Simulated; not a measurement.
# C3H12InN: one molecule under many settings, part 2 of 2

Gaussian basis; the settings change from run to run. Earlier steps stand in the parts before.

### Step 6. HF/def2-SVP

Set apart from the defaults: atoms shaken by 0.15 Å.

in.yaml reads:

```yaml
crystal:
  periodic: [false, false, false]
  atoms:
    - {symbol: C, position_ang: [0.038118, 1.446557, -1.435348]}
    - {symbol: N, position_ang: [0.816664, 1.289154, -0.271022]}
    - {symbol: In, position_ang: [0.234877, -0.834346, 0.866972]}
    - {symbol: C, position_ang: [0.330783, -1.925228, -0.760010]}
    - {symbol: C, position_ang: [-1.490173, 0.043704, 1.671784]}
    - {symbol: H, position_ang: [-0.918724, 1.700562, -1.036177]}
    - {symbol: H, position_ang: [0.080646, 0.423151, -2.080041]}
    - {symbol: H, position_ang: [0.387649, 2.291881, -1.826005]}
    - {symbol: H, position_ang: [1.052604, 2.166444, 0.304886]}
    - {symbol: H, position_ang: [1.895292, 0.940937, -0.748531]}
    - {symbol: H, position_ang: [1.834300, -0.823942, 2.177842]}
    - {symbol: H, position_ang: [0.296643, -3.124786, -0.223842]}
    - {symbol: H, position_ang: [1.223602, -2.108242, -1.189063]}
    - {symbol: H, position_ang: [-0.708717, -1.915681, -1.436867]}
    - {symbol: H, position_ang: [-2.515172, 0.053681, 0.912598]}
    - {symbol: H, position_ang: [-2.042325, -0.708943, 2.495633]}
    - {symbol: H, position_ang: [-1.671494, 0.962086, 2.011647]}
basis:
  gaussian: {orbitals: def2-SVP}
hamiltonian: {xc: {name: HF}}
output: {forces: true}
```

On the command line:

```
dft run in.yaml --threads 4 --pin off --events-out ev --progress --plain --max-ram 11315MiB
```

The log of the run, shortened:

```text
Functional definition: HF
  name "HF"
  cite "Fock, Z. Phys. 61, 126 (1930) doi:10.1007/BF01340294"
  parent pbe
[...]
1542 factors; integrals over basis functions are off by at most 1.2e-3 eV
[...]
mean field -9902.30700792 eV, -363.9030705163 hartree, gradient 2.6e-5 eV, S^2 0.000000; 0 other end points of the search recorded, 0 dependent functions left out
[...]
reference -9902.30700792 eV, -363.9030705163 hartree; 29, 29 occupied and 113, 113 virtual orbitals, 1542 factors
Total energy: -9902.30700792 eV, -363.9030705163 hartree
Atom 0 at     0.038118     1.446557    -1.435348 Å, force    -1.738956    -3.936800     0.622001 eV/Å
Atom 1 at     0.816664     1.289154    -0.271022 Å, force     7.908465    -1.792862     0.719628 eV/Å
Atom 2 at     0.234877    -0.834346     0.866972 Å, force     2.442232     3.037729     4.354224 eV/Å
[...]
Atom 7 at     0.387649     2.291881    -1.826005 Å, force     1.207088     3.323128    -3.574147 eV/Å
Atom 8 at     1.052604     2.166444     0.304886 Å, force    -0.922195    -2.081221    -1.745297 eV/Å
Atom 9 at     1.895292     0.940937    -0.748531 Å, force    -4.366615     1.769559     2.815118 eV/Å
Atom 10 at     1.834300    -0.823942     2.177842 Å, force    -1.461229    -0.145996    -1.234952 eV/Å
Atom 11 at     0.296643    -3.124786    -0.223842 Å, force    -0.432491     3.413157    -1.453896 eV/Å
Atom 12 at     1.223602    -2.108242    -1.189063 Å, force     3.078111     0.139177    -2.659079 eV/Å
Atom 13 at    -0.708717    -1.915681    -1.436867 Å, force     3.531146    -0.066889     1.446414 eV/Å
Atom 14 at    -2.515172     0.053681     0.912598 Å, force     3.157723    -0.417730     1.333959 eV/Å
Atom 15 at    -2.042325    -0.708943     2.495633 Å, force     1.888336     2.063802    -1.844041 eV/Å
Atom 16 at    -1.671494     0.962086     2.011647 Å, force     0.406238     4.316888     2.089610 eV/Å
Dipole moment:     0.022970     0.573595    -0.757568 e Å
```

It took 1.6 s on 4 threads of Arm Neoverse V2, shared host.

Largest force 9.058 eV/Å, dipole 4.57 D.

### Step 7. PBE/def2-SVPD

Options: finite nuclei, D4 dispersion.

in.yaml reads:

```yaml
crystal:
  periodic: [false, false, false]
  atoms:
    - {symbol: C, position_ang: [0.150464, 1.465725, -1.383659]}
    - {symbol: N, position_ang: [1.033216, 1.161353, -0.256568]}
    - {symbol: In, position_ang: [0.311233, -0.727455, 1.041526]}
    - {symbol: C, position_ang: [0.381783, -2.181500, -0.575229]}
    - {symbol: C, position_ang: [-1.617786, 0.093596, 1.622760]}
    - {symbol: H, position_ang: [-0.852375, 1.664183, -1.004914]}
    - {symbol: H, position_ang: [0.094421, 0.593709, -2.035541]}
    - {symbol: H, position_ang: [0.483690, 2.326224, -1.971232]}
    - {symbol: H, position_ang: [1.100248, 1.953228, 0.372522]}
    - {symbol: H, position_ang: [1.974122, 0.965593, -0.578571]}
    - {symbol: H, position_ang: [1.633730, -0.666596, 2.181547]}
    - {symbol: H, position_ang: [0.273592, -3.194058, -0.179212]}
    - {symbol: H, position_ang: [1.336890, -2.140128, -1.105390]}
    - {symbol: H, position_ang: [-0.423817, -2.020494, -1.295483]}
    - {symbol: H, position_ang: [-2.309842, 0.129355, 0.778141]}
    - {symbol: H, position_ang: [-2.074857, -0.525361, 2.398445]}
    - {symbol: H, position_ang: [-1.513612, 1.102222, 2.031056]}
basis:
  gaussian: {orbitals: def2-SVPD, nuclear_model: gaussian}
hamiltonian: {xc: {name: PBE}, dispersion: d4}
output: {forces: true}
```

The command is unchanged.

The log of the run, shortened:

```text
Functional definition: PBE
  name "PBE"
  cite "Perdew, Burke & Ernzerhof, Phys. Rev. Lett. 77, 3865 (1996) doi:10.1103/PhysRevLett.77.3865"
  parent pbe
[...]
1803 factors; their error is unknown
[...]
mean field -9960.32934825 eV, -366.0353521944 hartree, gradient 1.0e-5 eV, S^2 0.000000; 0 other end points of the search recorded, 0 dependent functions left out
[...]
reference -9960.32941270 eV, -366.0353545628 hartree; 29, 29 occupied and 179, 179 virtual orbitals, 1803 factors
Total energy: -9960.66215861 eV, -366.0475827497 hartree
Atom 0 at     0.150464     1.465725    -1.383659 Å, force     0.098868    -0.041127     0.134004 eV/Å
Atom 1 at     1.033216     1.161353    -0.256568 Å, force    -0.266837    -0.187988    -0.050239 eV/Å
Atom 2 at     0.311233    -0.727455     1.041526 Å, force     0.065516    -0.073459     0.135796 eV/Å
[...]
Atom 7 at     0.483690     2.326224    -1.971232 Å, force     0.145305     0.384137    -0.265619 eV/Å
Atom 8 at     1.100248     1.953228     0.372522 Å, force     0.060149     0.381446     0.357196 eV/Å
Atom 9 at     1.974122     0.965593    -0.578571 Å, force     0.499008    -0.114511    -0.120621 eV/Å
Atom 10 at     1.633730    -0.666596     2.181547 Å, force     0.146191     0.015714     0.116735 eV/Å
Atom 11 at     0.273592    -3.194058    -0.179212 Å, force    -0.052723    -0.445478     0.169762 eV/Å
Atom 12 at     1.336890    -2.140128    -1.105390 Å, force     0.435722     0.019281    -0.250907 eV/Å
Atom 13 at    -0.423817    -2.020494    -1.295483 Å, force    -0.371374     0.077047    -0.339630 eV/Å
Atom 14 at    -2.309842     0.129355     0.778141 Å, force    -0.322875     0.022601    -0.394946 eV/Å
Atom 15 at    -2.074857    -0.525361     2.398445 Å, force    -0.206892    -0.273555     0.338034 eV/Å
Atom 16 at    -1.513612     1.102222     2.031056 Å, force     0.042389     0.468201     0.183811 eV/Å
Dipole moment:     0.190023     0.694407    -0.546026 e Å
```

Run time: 3.8 s. Hardware: 4 threads of Arm Neoverse V2, shared host.

Largest force 0.526 eV/Å, dipole 4.34 D.

### Step 8. SVWN5/def2-mTZVP

Options: unrestricted orbitals, finite nuclei, relativity set to none, high accuracy.

Changes to in.yaml since step 7:

```diff
@@ -21,4 +21,5 @@
 basis:
-  gaussian: {orbitals: def2-SVPD, nuclear_model: gaussian}
-hamiltonian: {xc: {name: PBE}, dispersion: d4}
-output: {forces: true}
+  gaussian: {orbitals: def2-mTZVP, nuclear_model: gaussian}
+magnetization: {spin_polarized: true, initial_magnetization: 0}
+hamiltonian: {xc: {name: SVWN5}, pseudopotentials: {relativity: none}}
+accuracy: high
```

Same command.

The log of the run:

```text
Functional definition: SVWN5
  name "SVWN5"
  cite "Dirac, Proc. Camb. Phil. Soc. 26, 376 (1930) doi:10.1017/S0305004100016108"
  cite "Slater, Phys. Rev. 81, 385 (1951) doi:10.1103/PhysRev.81.385"
  cite "Vosko, Wilk & Nusair, Can. J. Phys. 58, 1200 (1980) doi:10.1139/p80-159"
  exchange = slater_x
  correlation = vwn5_c
3285 factors; integrals over basis functions are off by at most 5.1e-9 eV
mean field evaluation 1: about -9888.1700 eV, gradient 8.4e1 eV
mean field evaluation 2: about -9823.0270 eV, gradient 1.3e2 eV
mean field evaluation 4: about -9918.1188 eV, gradient 1.5e1 eV
mean field evaluation 8: about -9919.0258 eV, gradient 6.0e-1 eV
mean field evaluation 16: about -9919.0280 eV, gradient 4.4e-5 eV
mean field -9919.02801085 eV, -364.5175560400 hartree, gradient 7.1e-8 eV, S^2 0.000000; 0 other end points of the search recorded, 0 dependent functions left out
reference -9919.02801695 eV, -364.5175562641 hartree; 29, 29 occupied and 119, 119 virtual orbitals, 3285 factors
Total energy: -9919.02801695 eV, -364.5175562641 hartree
```

It took 6.5 s on 4 threads of Arm Neoverse V2, shared host.

⟨S²⟩ 0.000.

### Step 9. PBE-QIDH/def2-TZVPP

Set apart from the defaults: charge +1, multiplicity 2, the search for lower states set to off.

Changes to in.yaml since step 8:

```diff
@@ -21,5 +21,6 @@
 basis:
-  gaussian: {orbitals: def2-mTZVP, nuclear_model: gaussian}
-magnetization: {spin_polarized: true, initial_magnetization: 0}
-hamiltonian: {xc: {name: SVWN5}, pseudopotentials: {relativity: none}}
-accuracy: high
+  gaussian: {orbitals: def2-TZVPP}
+total_charge: 1
+magnetization: {spin_polarized: true, initial_magnetization: 1}
+hamiltonian: {xc: {name: PBE-QIDH}}
+scf: {lower_state_search: off}
```

Launched as before.

The log of the run, shortened:

```text
Functional definition: PBE-QIDH
  name "PBE-QIDH"
  cite "Brémond, Sancho-García, Pérez-Jiménez & Adamo, J. Chem. Phys. 141, 031101 (2014) doi:10.1063/1.4890314"
  cite "Perdew, Burke & Ernzerhof, Phys. Rev. Lett. 77, 3865 (1996) doi:10.1103/PhysRevLett.77.3865"
[...]
2137 factors; integrals over basis functions are off by at most 1.0e-3 eV
[...]
mean field -9941.36292691 eV, -365.3383490660 hartree, gradient 1.6e-6 eV, S^2 0.810055; 0 other end points of the search recorded, 0 dependent functions left out
8 core orbitals not correlated: weight in the atoms' cores, before any rotation towards them, 1.000 or more for the frozen orbitals, at most 0.000 for the correlated occupied ones
reference -9941.36294218 eV, -365.3383496273 hartree; 21, 20 occupied and 313, 314 virtual orbitals, 2137 factors
second order -31.87114227 eV of doubles, -0.00000000 eV of singles
Total energy: -9951.98665627 eV, -365.7287639191 hartree
Checks for a lower state left out: stability, starts, cluster_reference, orbital_swaps, neighbouring_geometries, increment
```

Run time: 31 s. Hardware: 4 threads of Arm Neoverse V2, shared host; peak memory 1.4 GiB.

⟨S²⟩ 0.810.

### Step 10. The runs in one table

| level | charge | multiplicity | geometry | functions | energy (eV) | time |
| --- | --- | --- | --- | --- | --- | --- |
| B97M-V/def2-SVP | 0 | 1 | shaken | 142 | -9961.141 | 48 s |
| HF/def2-TZVPD | 0 | 1 | shaken | 312 | -9912.662 | 8 s |
| revPBE0/def2-SVPD | 0 | 1 | shaken | 208 | -9947.433 | 3.4 s |
| PBE0/def2-SVP | 0 | 1 | relaxed | 142 | -9961.273 | 3 s |
| HF/def2-SVP | 0 | 1 | shaken | 142 | -9902.307 | 1.6 s |
| PBE/def2-SVPD | 0 | 1 | relaxed | 208 | -9960.662 | 3.8 s |
| SVWN5/def2-mTZVP | 0 | 1 | relaxed | 148 | -9919.028 | 6.5 s |
| PBE-QIDH/def2-TZVPP | 1 | 2 | relaxed | 342 | -9951.987 | 31 s |

### Step 11. Results

This closing draws on all 2 parts.

```
                                         quantity                  value
                                             runs                      8
                                         quickest     HF/def2-SVP, 1.6 s
                                          slowest  B97M-V/def2-SVP, 48 s
spread of total energies, same state and geometry                42.2 eV
                  dipole, same state and geometry         4.34 to 4.53 D
```

Run time spans a factor of 31, from HF/def2-SVP to B97M-V/def2-SVP. The jobs differ in tasks and options as well as level. At the PBE0-D4/def2-TZVP geometry and in the same state, the sound runs without point charges leave forces up to 0.53 eV/Å (PBE/def2-SVPD), against 9.1 eV/Å where the atoms were moved.
